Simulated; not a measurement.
**AlGaH (quartet): trial inputs and their diagnosis at distance Al1–Ga2 = 4.407 Å**

4 inputs are run for AlGaH (quartet) as typed; the log has to tell whether the result can be used and what must change.

Program: an electronic-structure code, Gaussian basis. Level of theory: the settings change from run to run. These are calculated values, not measurements.

17 further runs of the same task are left out: 13 that didn't finish, 4 set aside as unsound or not needed.

## 1. The system

The geometry derives from a PBE0/def2-TZVP stationary point (not a proven minimum). One bond is set to the value named and the two fragments are kept rigid. No spin-orbit coupling is included. The filled d shell of Ga may be among the frozen orbitals whatever the setting's name suggests; the logs give the count.

3 atoms, charge 0, spin multiplicity 4.

Atoms are counted from 1 here; the program's logs count them from 0.

Bond lengths: Al1–H3 1.582 Å.

## 2. Attempt 1

Contents of in.yaml:

```yaml
crystal:
  periodic: [false, false, false]
  atoms:
    - {symbol: Al, position_ang: [0.000000, 0.000000, 0.941700]}
    - {symbol: Ga, position_ang: [0.000000, 0.000000, -3.465300]}
    - {symbol: H, position_ang: [0.000000, 0.000000, 2.523600]}
basis:
  gaussian: {orbitals: 6-31G}
magnetization: {spin_polarized: false, initial_magnetization: 3}
hamiltonian: {pseudopotentials: {relativity: scalar}}
correlation: {method: afqmc, electrons: outside_noble_gas}
scf: {lower_state_search: off}
output: {forces: true}
```

On the command line:

```console
> dft run in.yaml --threads 1 --pin off --events-out ev --progress --plain --max-ram 2393MiB
```

Standard output:

```text
Error: YAML parse error: error: line 11 column 23: unknown variant `afqmc`, expected one of mp2, rpa, ccsd, ccsd_t, bccd, bccd_t, ccsdt, ccsdt_q, ccsdt_q_b, ccsdtq, fci, sc_nevpt2, fic_nevpt4_sd, fic_mrcisd_q, fic_mrcisd_q_relaxed
  --> <input>:11:23
   |
 9 | magnetization: {spin_polarized: false, initial_magnetization: 3}
10 | hamiltonian: {pseudopotentials: {relativity: scalar}}
11 | correlation: {method: afqmc, electrons: outside_noble_gas}
   |                       ^ unknown variant `afqmc`, expected one of mp2, rpa, ccsd, ccsd_t, bccd, bccd_t, ccsdt, ccsdt_q, ccsdt_q_b, ccsdtq, fci, sc_nevpt2, fic_nevpt4_sd, fic_mrcisd_q, fic_mrcisd_q_relaxed
12 | scf: {lower_state_search: off}
13 | output: {forces: true}
   |
```

Run time: 0.03 s. Hardware: 1 thread of Arm Neoverse V2, shared host.

What is wrong: The run was refused. The method's name isn't one that the program knows. Fix: name one from the list in the message.

## 3. Attempt 2

Contents of in.yaml:

```yaml
crystal:
  periodic: [false, false, false]
  atoms:
    - {symbol: Al, position_ang: [0.000000, 0.000000, 0.941700]}
    - {symbol: Ga, position_ang: [0.000000, 0.000000, -3.465300]}
    - {symbol: H, position_ang: [0.000000, 0.000000, 2.523600]}
basis:
  gaussian: {orbitals: STO-3G}
magnetization: {spin_polarized: false, initial_magnetization: 4}
correlation: {active_space: {window: {electrons: 5, orbitals: 4}}}
accuracy: high
scf: {lower_state_search: off}
```

The command is unchanged.

Standard output:

```text
Error: a molecule whose nuclei and cores have a total charge of 45 cannot have a net charge of 0 together with 4 unpaired electrons
```

Run time: 0.03 s. Hardware: 1 thread of Arm Neoverse V2, shared host.

Diagnosis: The run was refused. The number of unpaired electrons doesn't fit the electron count. Cure: make charge and initial_magnetization agree.

## 4. Attempt 3

Contents of in.yaml:

```yaml
crystal:
  periodic: [false, false, false]
  atoms:
    - {symbol: Al, position_ang: [0.000000, 0.000000, 0.941700]}
    - {symbol: Ga, position_ang: [0.000000, 0.000000, -3.465300]}
    - {symbol: H, position_ang: [0.000000, 0.000000, 2.523600]}
basis:
  gaussian: {orbitals: 6-31G}
magnetization: {spin_polarized: false, initial_magnetization: 3}
correlation: {method: fic_mrcisd_q, electrons: valence}
accuracy: high
```

Launched as before.

Standard output:

```text
Error: this correlation method needs an active space: name one as the reference
```

It took 0.03 s on 1 thread of Arm Neoverse V2, shared host.

What is wrong: The run was refused. This method needs an active space and has none. Cure: add an active_space block.

## 5. Attempt 4

Contents of in.yaml:

```yaml
crystal:
  periodic: [false, false, false]
  atoms:
    - {symbol: Al, position_ang: [0.000000, 0.000000, 0.941700]}
    - {symbol: Ga, position_ang: [0.000000, 0.000000, -3.465300]}
    - {symbol: H, position_ang: [0.000000, 0.000000, 2.523600]}
basis:
  gaussian: {orbitals: 6-31G}
magnetization: {spin_polarized: false, initial_magnetization: 3}
correlation: {active_space: {window: {electrons: 5, orbitals: 5}, states: [{multiplicity: 4, irrep: T2g, weights: [1]}]}}
```

Launched as before.

Standard output:

```text
Functional definition: HF
  name "HF"
  cite "Fock, Z. Phys. 61, 126 (1930) doi:10.1007/BF01340294"
  parent pbe
  exchange = exact_x
  correlation = 0
714 factors; integrals over basis functions are off by at most 7.1e-8 eV
mean field evaluation 1: about -58918.5901 eV, gradient 4.5e0 eV
mean field evaluation 2: about -58918.6075 eV, gradient 4.6e0 eV
mean field evaluation 4: about -58919.1183 eV, gradient 1.6e0 eV
mean field evaluation 8: about -58919.1767 eV, gradient 3.9e-1 eV
mean field evaluation 16: about -58919.7604 eV, gradient 1.7e0 eV
mean field evaluation 32: about -58919.4033 eV, gradient 5.5e0 eV
mean field evaluation 64: about -58920.1574 eV, gradient 1.5e-6 eV
mean field evaluation 96: about -58920.2204 eV, gradient 1.2e-1 eV
mean field evaluation 128: about -58920.2125 eV, gradient 9.1e-1 eV
mean field evaluation 160: about -58920.2212 eV, gradient 8.5e-6 eV
mean field evaluation 192: about -58920.2209 eV, gradient 9.8e-2 eV
mean field evaluation 224: about -58919.1787 eV, gradient 1.2e-4 eV
mean field -58920.28131229 eV, -2165.2804006256 hartree, gradient 8.7e-7 eV, S^2 3.750000; 17 other end points of the search recorded, 0 dependent functions left out
reference -58920.28131229 eV, -2165.2804006256 hartree; 24, 21 occupied and 20, 23 virtual orbitals, 714 factors
Error: the irrep T2g is not accepted for these orbitals, which take A1, B1, B2, A2, or 1 to 4
```

Wall time 3.2 s (1 thread of Arm Neoverse V2, shared host).

What is wrong: The run stopped with an error. The symmetry label isn't in the molecule's group. Cure: name an irrep that the log lists.

## 6. Summary

```csv
attempt,level,ended,cause,time
1,'afqmc'/6-31G,refused,the method's name isn't one that the program knows,0.03 s
2,"CASSCF(5,4)/STO-3G",refused,the number of unpaired electrons doesn't fit the electron count,0.03 s
3,'fic_mrcisd_q'/6-31G,refused,this method needs an active space and has none,0.03 s
4,"CASSCF(5,5)/6-31G",stopped by an error,the symmetry label isn't in the molecule's group,3.2 s
```

3 refused, 1 stopped by an error.
